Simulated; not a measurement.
# LaReN3 (R-3c): melt, quench and glass, part 4 of 4

Aim: pack the atoms of LaReN3 (R-3c) at random at 1.15 times the crystal's volume, melt them at 3300 K, quench, and relax to a glass.

DFT PBEsol, scalar-relativistic, plane waves, PAW.

### 15 The glass on a finer mesh

Input file input.yaml:

```yaml
crystal:
  lattice:
    - [6.009697936, 0.0, 0.0]
    - [0.0, 6.009697936, 0.0]
    - [0.0, 0.0, 6.009697936]
  atoms:
    - { symbol: La, position: [0.5030895252, 0.268381145, 0.337351154] }
    - { symbol: La, position: [0.0910792796, 0.4632712841, -0.0231680391] }
    - { symbol: La, position: [0.1559180729, 0.9465127044, 0.6550902071] }
    - { symbol: "N", position: [0.361243732, 0.7318591059, 0.1715279729] }
    - { symbol: "N", position: [0.6837843883, 0.4369945533, -0.0092655113] }
    - { symbol: "N", position: [0.8479935106, 0.8155850847, 0.8691435727] }
    - { symbol: "N", position: [0.7712865177, 0.6432317808, 0.4101164207] }
    - { symbol: "N", position: [0.5407885528, 0.9254721529, 0.6394128059] }
    - { symbol: "N", position: [0.3481393138, 0.1648683002, 0.9508022819] }
    - { symbol: "N", position: [0.3459964864, 0.5373826645, 0.6687130742] }
    - { symbol: "N", position: [0.8674814019, 0.2610762452, 0.6756725488] }
    - { symbol: "N", position: [0.7544746487, 0.0491312029, 0.1925644772] }
    - { symbol: Re, position: [0.6412063517, 0.5886125964, 0.6939393702] }
    - { symbol: Re, position: [0.6528838516, 0.7404324173, 0.1427290799] }
    - { symbol: Re, position: [0.6619307491, 0.1108110302, 0.8676836087] }
basis:
  ecutwfc: 420
kpoints:
  mp_grid: { grid: [2, 2, 2] }
hamiltonian:
  xc: pbesol
scf:
  occupations: { method: gaussian, width: 0.05 }
  n_extra_bands: 105
output:
  forces: true
  stress: true
  eigenvalues: true
  populations: true
  dos: { projected: true, de: 0.05 }
  bader: true
  write_density: true
  write_potential: true
  elf: true
  volumetric_format: npy
```

Launch:

```
$ dft run input.yaml --threads 8 --pin off --max-ram 14336MiB --backend cpu --events-out ev --progress --plain --runs-dir out
```

The log of the run:

```text
Warning: RAYON_NUM_THREADS=8 ignored (pool sized by the plan → 8); use --threads N
La: projections on atomic orbitals take those of the free atom [Kr 4d10] 4f0 5s2 5p6 5d1 6s2, of charge +0.00 (hamiltonian.pseudopotentials.projection_atoms); the dataset's partial waves leave at most 1.9e-5 of an orbital's norm unspanned inside its sphere
scf.n_extra_bands = 105 over 62 filled bands (N_el = 123.0): the run solves 167 bands
[... 8 set-up lines as earlier in the session ...]
Crystal: 15 atoms, lattice volume = 217.049 Å³
Basis set: ecut = 420 eV, 4169 PW (Γ), exchange–correlation on 90×90×90 points (8 copies of the dense FFT grid, shifted against one another)
Bands: 167, of which v1, the nominal top of the filled ones, is band 62 counted from 1 (61 counted from 0)
[... 1 set-up line as earlier in the session ...]
Space group: P1 (ITA 1), of the structure as read, at distance tolerance 6.0e-5 Å
k-points: 8
[... 13 set-up lines as earlier in the session ...]
SCF iter   1: F=—  HF=-54107.525554 eV  |F-HF|=—  |Δ(HF+E_count)|=         —  Δρ=1.88e-2  dr2=7.50e-1  ethr=1.77e-3  ⟨swp⟩=5.0  Hψ=5249  notcnv=0  defer=512
preconditioner: auto → LDOS  [insulator: Δε(μ)=0.074 eV  Ē_g=18.949 eV  σ=0.050 eV  W_gap=0.70  n_scr=56 (ndim 8)  ℏωp=24.3 eV  f_vac=0.051  D(μ)=5.75/eV (n_scr^D=32)  ε∞_Penn≈2.6  β→1.0]
SCF iter   2: F=—  HF=-54107.461499 eV  |F-HF|=—  |Δ(HF+E_count)|=   6.41e-2  Δρ=1.29e-2  dr2=3.67e-1  ethr=6.10e-4  ⟨swp⟩=3.0  Hψ=1894  notcnv=0  defer=793
SCF iter   3: F=—  HF=-54107.391747 eV  |F-HF|=—  |Δ(HF+E_count)|=   6.98e-2  Δρ=3.57e-3  dr2=3.85e-2  ethr=2.98e-4  ⟨swp⟩=2.0  Hψ=898  notcnv=0  defer=793
SCF iter   4: F=—  HF=-54107.386379 eV  |F-HF|=—  |Δ(HF+E_count)|=   5.37e-3  Δρ=1.22e-3  dr2=4.44e-3  ethr=3.13e-5  ⟨swp⟩=2.0  Hψ=796  notcnv=0  defer=793
SCF iter   5: F=—  HF=-54107.385942 eV  |F-HF|=—  |Δ(HF+E_count)|=   4.37e-4  Δρ=5.38e-4  dr2=9.69e-4  ethr=3.61e-6  ⟨swp⟩=2.5  Hψ=951  notcnv=0  defer=793
SCF iter   6: F=—  HF=-54107.385846 eV  |F-HF|=—  |Δ(HF+E_count)|=   9.63e-5  Δρ=1.63e-4  dr2=6.67e-5  ethr=7.88e-7  ⟨swp⟩=2.0  Hψ=780  notcnv=0  defer=793
SCF iter   7: F=—  HF=-54107.385654 eV  |F-HF|=—  |Δ(HF+E_count)|=   1.91e-4  Δρ=4.75e-5  dr2=5.65e-6  ethr=5.42e-8  ⟨swp⟩=1.5  Hψ=1343  notcnv=0  defer=793
SCF iter   8: F=—  HF=-54107.385654 eV  |F-HF|=—  |Δ(HF+E_count)|=   9.02e-8  Δρ=1.56e-5  dr2=6.76e-7  ethr=4.59e-9  ⟨swp⟩=2.0  Hψ=940  notcnv=0  defer=793
SCF iter   9: F=-54107.385654 eV  HF=-54107.385654 eV  |F-HF|=3.21e-8  |Δ(HF+E_count)|=   2.19e-8  Δρ=4.95e-6  dr2=7.06e-8  ethr=8.13e-11  ⟨swp⟩=16.6  Hψ=10670  notcnv=0
SCF 1 converged in 9 iterations: F = -54107.385654 eV  dr2 = 7.06e-8
SCF converged after 9 iterations
Free energy (F): -54107.385654 eV
Harris-Foulkes:  -54107.385654 eV  (|F-HF|=3.21e-8)
Internal energy: -54107.372533 eV  (E = F + TS)
E sigma→0 (E₀):  -54107.379093 eV
Entropy (-TS):   -0.013122 eV (-0.875 meV/atom)
Fermi energy:    12.931974 eV
--- Per-component energies (eV) ---
  E_band       = -649.546731
  E_kinetic    = 3370.304520
  E_local      = -8880.275725  (includes V_loc(G=0)·N_el)
  E_nonlocal   = 858.742873
  E_hartree    = 3419.717120
  E_xc         = -2153.227653
  E_vxc        = -2035.650543  (∫ρ·V_xc dr)
  E_paw        = -42679.762414  (= ΣΔE_a)
  E_vpaw       = -802.101982  (= ΣTr[D̂ρ^β])
  E_aug_tail   = 0.000602  (compensation charges beyond the density's cutoff)
  E_ewald      = -8044.333059
  E_core_change = 1.461202  (= ΣΔE_core)
  E_smearing   = -0.013122  (= −TS)
  E_closure    = -0.000000  (closes the sum)
  Σ components = -54107.385654   (vs F -54107.385654, Δ=0.00e0)
--- Forces (eV/Å), atoms counted from 1 ---
  atom   1  La    -0.27284948    -0.38929252    -0.12641372
  atom   2  La     0.27691480    -0.30214612     0.04219935
  atom   3  La    -0.01633896    -0.23328626     0.10084557
  atom   4  N     -0.03972362     0.01326672     0.07950901
  atom   5  N      0.10632516     0.96492371     0.06497255
  atom   6  N      0.08896565    -1.10799842     0.16796755
  atom   7  N      0.17507975    -0.98314058     0.17818500
  atom   8  N     -0.08892159    -0.32425177     0.04252937
  atom   9  N      0.12994329     0.03159353     0.20999979
  atom  10  N     -0.23191946    -0.12604465    -0.43903502
  atom  11  N     -0.21624770     0.62010878    -0.11004168
  atom  12  N      0.22216534    -0.39213881    -1.05744046
  atom  13  Re     0.55714562     1.73386520    -0.20028684
  atom  14  Re    -0.09665121     0.51832326     0.09858016
  atom  15  Re    -0.59402444    -0.02374416     0.94839150
  max |Σ_I F_I| component: 1.37e-4 eV/Å
--- Stress (GPa, compression-positive) ---
       -0.688715       0.793374      -2.038247
        0.793372       2.472459       0.631573
       -2.038246       0.631574       4.661212
  P = ⅓ Tr σ = 2.1483 GPa (21.483 kbar)
--- Band table (eV; the first three rows and the last of 8) ---
  k-point 0: bands = ["-68.6301", "-68.5959", "-68.5444", "-30.7994", "-30.7533", "-30.7181", "-30.6503", "-30.5408", "-30.4469", "-30.4279", "-30.4085", "-30.3415", "-19.2833", "-19.0944", "-18.8037", "-4.8085", "-4.3907", "-4.0397", "-3.8856", "-3.7038", "-3.6047", "-3.2209", "-2.9982", "-2.8338", "-2.5554", "-1.6540", "-1.3832", "-0.9893", "-0.8163", "-0.5540", "-0.1517", "-0.0003", "0.6587", "5.2782", "5.9388", "5.9992", "6.4392", "6.6461", "6.9166", "7.0578", "7.4330", "7.6196", "7.7156", "7.9960", "8.4395", "8.6013", "8.9118", "9.0799", "9.4183", "9.4985", "9.7572", "9.8498", "10.0692", "10.3740", "10.5098", "10.6974", "10.8243", "11.0208", "11.3268", "11.4208", "12.1127", "12.7836", "13.4740", "13.9269", "14.2638", "14.4465", "14.6128", "14.7708", "14.9511", "15.0753", "15.2697", "15.3897", "15.5128", "15.5547", "15.5730", "15.7305", "15.7631", "15.8027", "15.8195", "15.8977", "15.9719", "16.0087", "16.0675", "16.1204", "16.1365", "16.1530", "16.2063", "16.2589", "16.3200", "16.3586", "16.4232", "16.5121", "16.6487", "16.7924", "17.0180", "17.1404", "17.2857", "17.5551", "17.6273", "17.8322", "18.0257", "18.2064", "18.3580", "18.7272", "19.0480", "19.2844", "19.5653", "19.7358", "19.8187", "20.2381", "20.6989", "20.9263", "21.3358", "22.7798", "22.9237", "23.1653", "23.2989", "23.8365", "24.3472", "24.5489", "24.6876", "25.3313", "25.6718", "25.8612", "25.9929", "26.2785", "26.8489", "27.1509", "27.5295", "27.6032", "27.8611", "27.9151", "28.2317", "28.5156", "28.8225", "28.9576", "29.2190", "29.6414", "29.8582", "30.1502", "30.2477", "30.5307", "30.8913", "31.3218", "31.4345", "31.7052", "31.8703", "32.0461", "32.0852", "32.5343", "32.9160", "33.0159", "33.1844", "33.5514", "33.8698", "33.9021", "34.3684", "34.6114", "34.7725", "34.8423", "35.3170", "35.7025", "35.7981", "36.0893", "36.2195", "36.6566", "36.6939"]
  k-point 1: bands = ["-68.6297", "-68.5963", "-68.5444", "-30.7684", "-30.7526", "-30.7249", "-30.6516", "-30.5395", "-30.4742", "-30.4293", "-30.4063", "-30.3417", "-19.2731", "-19.1051", "-18.8009", "-4.7538", "-4.5194", "-3.9856", "-3.9450", "-3.8193", "-3.4125", "-3.2546", "-3.1493", "-2.6841", "-2.0089", "-2.0003", "-1.5326", "-1.0625", "-0.7862", "-0.6038", "-0.1449", "0.0223", "0.6679", "5.4273", "5.7721", "6.3653", "6.4861", "6.6611", "6.8767", "6.9830", "7.3687", "7.6369", "7.8521", "8.1476", "8.3281", "8.4062", "8.4764", "8.9742", "9.1530", "9.5520", "9.6714", "9.9402", "10.0515", "10.3490", "10.5537", "10.8764", "11.0218", "11.1594", "11.4474", "11.4879", "12.9121", "13.0582", "13.2606", "13.7907", "14.0171", "14.1396", "14.6208", "14.6614", "14.8703", "14.8781", "15.0499", "15.3260", "15.4146", "15.5100", "15.6190", "15.6636", "15.7650", "15.8015", "15.8390", "15.8837", "15.9463", "15.9960", "16.0208", "16.0434", "16.1465", "16.1560", "16.1935", "16.2719", "16.3241", "16.3868", "16.5124", "16.5856", "16.6064", "16.7679", "16.8796", "17.0188", "17.1393", "17.5013", "17.5879", "17.7080", "17.9617", "18.5624", "18.7972", "18.9975", "19.2204", "19.2660", "19.6817", "19.7620", "20.0516", "20.1193", "20.3696", "20.5716", "21.0000", "22.3027", "23.0681", "23.5658", "23.8315", "23.9745", "24.3990", "24.6087", "24.8148", "25.0572", "25.2267", "25.4169", "25.9700", "26.2842", "26.9825", "27.1650", "27.7180", "28.0426", "28.1907", "28.4792", "28.6020", "28.7334", "29.0162", "29.4121", "29.5369", "29.8139", "29.8900", "30.2157", "30.5250", "30.6620", "30.7844", "31.1942", "31.3515", "31.6013", "31.6929", "32.0387", "32.2243", "32.4957", "32.6515", "33.0741", "33.2135", "33.6111", "33.7127", "33.9141", "34.1633", "34.6405", "34.8364", "34.9358", "35.1504", "35.1977", "35.5687", "35.7646", "35.9735", "36.3708", "36.6523"]
  k-point 2: bands = ["-68.6298", "-68.5962", "-68.5444", "-30.8158", "-30.7532", "-30.6822", "-30.6467", "-30.5251", "-30.4838", "-30.4264", "-30.4112", "-30.3437", "-19.2688", "-19.1013", "-18.8103", "-4.6316", "-4.3829", "-4.3366", "-3.9595", "-3.7845", "-3.5426", "-3.2804", "-2.7367", "-2.6859", "-2.3223", "-1.9363", "-1.4961", "-1.0578", "-0.8199", "-0.5590", "-0.2557", "0.2022", "0.5398", "5.6159", "5.8524", "6.2713", "6.4602", "6.6287", "7.0633", "7.1471", "7.3544", "7.5798", "7.8770", "8.0710", "8.2568", "8.4817", "8.8379", "9.0361", "9.1870", "9.4399", "9.4994", "9.5937", "9.8596", "10.2806", "10.7588", "10.8228", "11.0615", "11.1959", "11.4124", "11.8176", "11.9690", "12.9082", "13.2371", "13.5297", "13.9945", "14.3168", "14.5756", "14.7706", "14.9822", "15.0953", "15.2325", "15.2835", "15.4522", "15.5114", "15.6848", "15.6985", "15.7240", "15.7642", "15.8194", "15.9475", "15.9568", "16.0133", "16.0290", "16.0759", "16.0888", "16.1513", "16.1676", "16.2572", "16.3113", "16.3944", "16.4359", "16.5133", "16.6372", "16.7640", "16.8851", "17.0878", "17.3232", "17.6065", "17.7842", "18.0440", "18.2350", "18.4229", "18.6356", "18.8408", "19.0694", "19.2572", "19.4344", "19.7036", "19.8963", "20.3034", "20.5715", "20.6355", "21.2153", "22.4769", "23.0401", "23.2325", "23.7412", "23.9698", "24.3829", "24.5672", "24.9728", "25.3268", "25.5072", "25.7782", "26.1425", "26.3108", "26.7298", "26.8912", "27.3496", "27.5943", "27.9520", "28.3200", "28.4713", "28.5592", "29.2635", "29.4388", "29.5271", "29.7715", "29.9594", "30.1716", "30.2771", "30.5389", "30.7054", "31.2324", "31.4790", "31.6299", "31.7893", "31.8037", "32.0443", "32.4282", "32.7382", "33.0005", "33.2940", "33.7397", "34.0518", "34.1547", "34.3496", "34.4782", "34.7217", "34.8034", "35.1745", "35.4135", "35.5930", "35.8143", "36.1877", "36.3460", "36.4693"]
  k-point 7: bands = ["-68.6294", "-68.5966", "-68.5444", "-30.7768", "-30.7525", "-30.6977", "-30.6479", "-30.5266", "-30.5109", "-30.4279", "-30.4100", "-30.3398", "-19.2659", "-19.0957", "-18.8145", "-4.8629", "-4.6168", "-4.3824", "-3.9149", "-3.7457", "-3.4009", "-2.9710", "-2.6847", "-2.6233", "-2.1646", "-1.8081", "-1.3608", "-1.2565", "-0.7713", "-0.6262", "-0.3687", "0.0360", "0.5760", "5.3907", "5.9145", "6.0336", "6.4276", "6.8307", "6.8863", "7.0639", "7.1625", "7.7067", "7.9366", "8.1620", "8.2379", "8.3346", "8.5077", "8.8370", "9.1048", "9.2060", "9.8361", "9.9487", "10.1711", "10.2843", "10.5018", "10.8709", "11.1918", "11.3304", "11.5130", "11.9897", "12.7289", "13.0906", "13.2867", "13.5903", "14.0102", "14.1709", "14.3613", "14.5550", "14.5962", "14.9761", "15.2175", "15.3340", "15.4388", "15.5306", "15.5848", "15.6850", "15.7088", "15.8010", "15.8302", "15.8570", "15.9847", "15.9985", "16.0374", "16.0851", "16.1341", "16.1682", "16.1977", "16.2886", "16.3357", "16.3842", "16.4700", "16.5118", "16.6626", "16.8674", "16.9366", "17.0590", "17.3624", "17.4779", "17.7446", "17.8828", "18.1429", "18.4888", "18.7633", "18.8681", "19.1879", "19.2524", "19.4208", "19.7169", "20.1122", "20.1968", "20.6396", "21.1033", "21.8348", "22.3350", "22.5161", "22.8266", "23.2046", "23.5434", "23.6987", "24.0233", "24.4092", "25.0642", "25.6184", "25.7759", "26.5533", "26.6153", "26.7572", "27.1652", "27.3015", "27.8616", "27.9867", "28.3284", "28.5798", "28.7835", "29.1466", "29.2458", "29.8067", "29.8485", "30.0773", "30.3939", "30.7776", "31.0806", "31.1732", "31.3807", "31.4642", "31.8085", "32.1057", "32.2792", "32.5706", "32.8129", "32.9437", "33.3558", "33.4353", "33.5242", "33.7672", "34.0636", "34.4550", "34.5064", "34.9683", "35.1519", "35.4585", "35.5676", "35.7628", "35.9629", "36.0338", "36.4089", "36.4897"]
--- Löwdin populations: 15 sites ---
  site symbol       q [e]
     0     La     10.5463
     1     La     10.4935
     2     La     10.3216
     3      N      5.5207
     4      N      5.6047
     5      N      5.6075
     6      N      5.5648
     7      N      5.5210
     8      N      5.5315
     9      N      5.5020
    10      N      5.5957
    11      N      5.5339
    12     Re     13.7245
    13     Re     13.7306
    14     Re     13.6793
  spilling = 0.004247 (of n_electrons = 123.000000)
--- Bader charges: 15 sites ---
  site symbol  charge [e]  shift [e]
     0     La      1.7235     0.0003
     1     La      1.7871     0.0003
     2     La      1.8472     0.0003
     3      N     -1.1143     0.0023
     4      N     -1.3190     0.0011
     5      N     -1.3089     0.0016
     6      N     -1.1557     0.0025
     7      N     -1.1822     0.0003
     8      N     -1.3223     0.0001
     9      N     -1.2111     0.0020
    10      N     -1.2779     0.0010
    11      N     -1.2125     0.0002
    12     Re      1.8733     0.0018
    13     Re      1.9298     0.0032
    14     Re      1.9430     0.0008
  estimated error of the sums over rays = 6.6e-4 e
```

Run time: 27 s. Hardware: 8 threads of Arm Neoverse V1, shared host; peak memory 1.3 GiB.

Read off: volume 14.470 Å³/atom, pressure 2.15 GPa, metallic.

Counts of states by energy window, in eV from the Fermi level:

```tsv
from	to	total	N 2p	La 4f	Re 5d	La 5d
-7	-6	7.65	3.73	0.04	2.84	0.39
-6	-5	8.35	4.27	0.06	2.68	0.60
-5	-4	8.46	4.59	0.09	2.33	0.65
-4	-3	8.97	5.82	0.13	1.59	0.73
-3	-2	9.06	6.59	0.21	0.91	0.80
-2	-1	7.57	5.60	0.26	0.66	0.66
-1	0	2.92	1.45	0.13	0.83	0.35
0	1	5.42	1.83	0.37	1.91	0.84
1	2	9.51	2.23	1.61	3.01	1.83
2	3	21.72	1.77	14.68	2.18	2.22
3	4	29.79	2.26	21.94	1.77	2.81
4	5	10.05	2.19	1.44	1.75	3.53
5	6	8.15	1.76	0.39	1.27	3.48
```

Density in a lattice plane of the grid's cell (edges 6.01 and 6.01 Å, at 0.669 of the third edge), which holds La and N and Re.

Values in e/Å³, 12 rows by 12 columns:
```
0.87 1.62 1.48 1.61 0.70 0.92 3.14 3.17 0.83 0.18 0.12 0.18
0.44 1.27 1.57 1.06 0.34 0.46 1.40 1.50 0.51 0.20 0.18 0.18
0.13 0.28 0.42 0.30 0.20 0.23 0.45 0.80 0.78 0.38 0.23 0.15
0.06 0.07 0.16 0.44 0.80 0.66 0.87 3.75 4.89 1.61 0.26 0.11
0.05 0.06 0.24 1.40 3.26 2.37 1.81 6.32 6.77 3.13 0.31 0.09
0.06 0.06 0.24 1.46 3.37 2.44 1.11 3.26 4.20 1.33 0.27 0.12
0.15 0.07 0.12 0.43 0.88 0.65 0.37 0.48 0.53 0.43 0.50 0.38
0.46 0.10 0.06 0.11 0.15 0.14 0.14 0.18 0.27 0.72 2.16 1.98
0.69 0.14 0.06 0.06 0.06 0.07 0.10 0.16 0.30 1.11 3.33 3.15
0.42 0.22 0.21 0.15 0.08 0.09 0.15 0.23 0.33 0.68 1.60 1.32
0.39 0.95 1.23 0.77 0.22 0.21 0.43 0.55 0.41 0.31 0.32 0.29
0.79 1.67 1.56 1.56 0.58 0.60 1.90 2.08 0.70 0.21 0.12 0.16
```
Columns run along the first of these edges and rows up along the second, over one cell in 12 and 12 even steps from the bottom left corner. Atoms in the plane (fractional): La at (0.16, 0.95), N at (0.35, 0.54), N at (0.87, 0.26), Re at (0.64, 0.59).

ELF in the same plane.

Ten even steps from '0' (0.02) to '9' (0.86):
```
995002795489636885100014
896215895489535873101113
699889973379888862112212
268999731136888631123311
013554211112333332122221
000112355542125665311111
000136899875368888621110
000269996787478568731100
000279971277467778731110
000169984588447887422221
100048999997424542234554
520015888875332222468987
851002455432223334789999
973000111000122346874479
963000000000112246873159
841000000000111125897689
422344210001221113589987
247899730013443211346652
599889972146787642222211
897325884368889974210003
```
Columns run along the first of these edges and rows up along the second, over one cell in 24 and 20 even steps from the bottom left corner. Atoms in the plane (fractional): La at (0.16, 0.95), N at (0.35, 0.54), N at (0.87, 0.26), Re at (0.64, 0.59).

Both are smooth fields of the valence electrons: close to the nuclei they are not physical.

Outside the cores ELF peaks at 0.90 beside N, off the lines to its neighbours, 0.7 Å from N; 0.84 in the shell around N, 0.6 Å from N; 0.83 on the N–Re line, 0.7 Å from N.

### 16 What came out

The summary covers parts 1 to 4.

| quantity | value |
| --- | --- |
| liquid: length | 240 steps of 2 fs |
| liquid: temperature, first and last step | 3080 and 3593 K |
| liquid: temperature, second half | mean 3450 K, from 2120 to 5476 K |
| liquid: potential energy, second half | +422 meV/atom from this run's first step |
| quench: length | 240 steps of 2 fs |
| quench: temperature, first and last step | 3080 and 400 K |
| quench: temperature, second half | mean 1092 K, from 400 to 2224 K |
| quench: potential energy, second half | -282 meV/atom from this run's first step |
| glass over crystal | +546 meV/atom |
| volume of glass over crystal | 1.201 |
| gap on the mesh, glass and crystal | none (metal), none (metal) |

**Reading.** Liquid: Against a set 3300 K the second half averages 3450 K with a spread of 702 K (in equilibrium 15 atoms would scatter by about 696 K, over a far longer run). Bonds change: the first event comes at 210.0 fs (N4–N8 forms). No element travels much more than 1 Å, so the liquid hasn't yet diffused. Quench: Under a schedule from 3300 to 300 K over 480 fs, the atoms average 561 K over the last tenth of the run. Such a rate, of order 10^16 K/s, is far beyond any furnace or quench, and the atoms lag the set-point. The bonding pattern changes, first at 140.0 fs: N4–N5 breaks. The glass lies 546 meV/atom above the crystal at +20.1 % in volume. It was relaxed at the zone centre and read on a 2×2×2 mesh, where it is no exact minimum (largest force component 1.73 eV/Å), and it is one small sample. The runs last under a picosecond at the zone centre alone, so the structures keep a memory of the random packing. Spin–orbit coupling is left out.
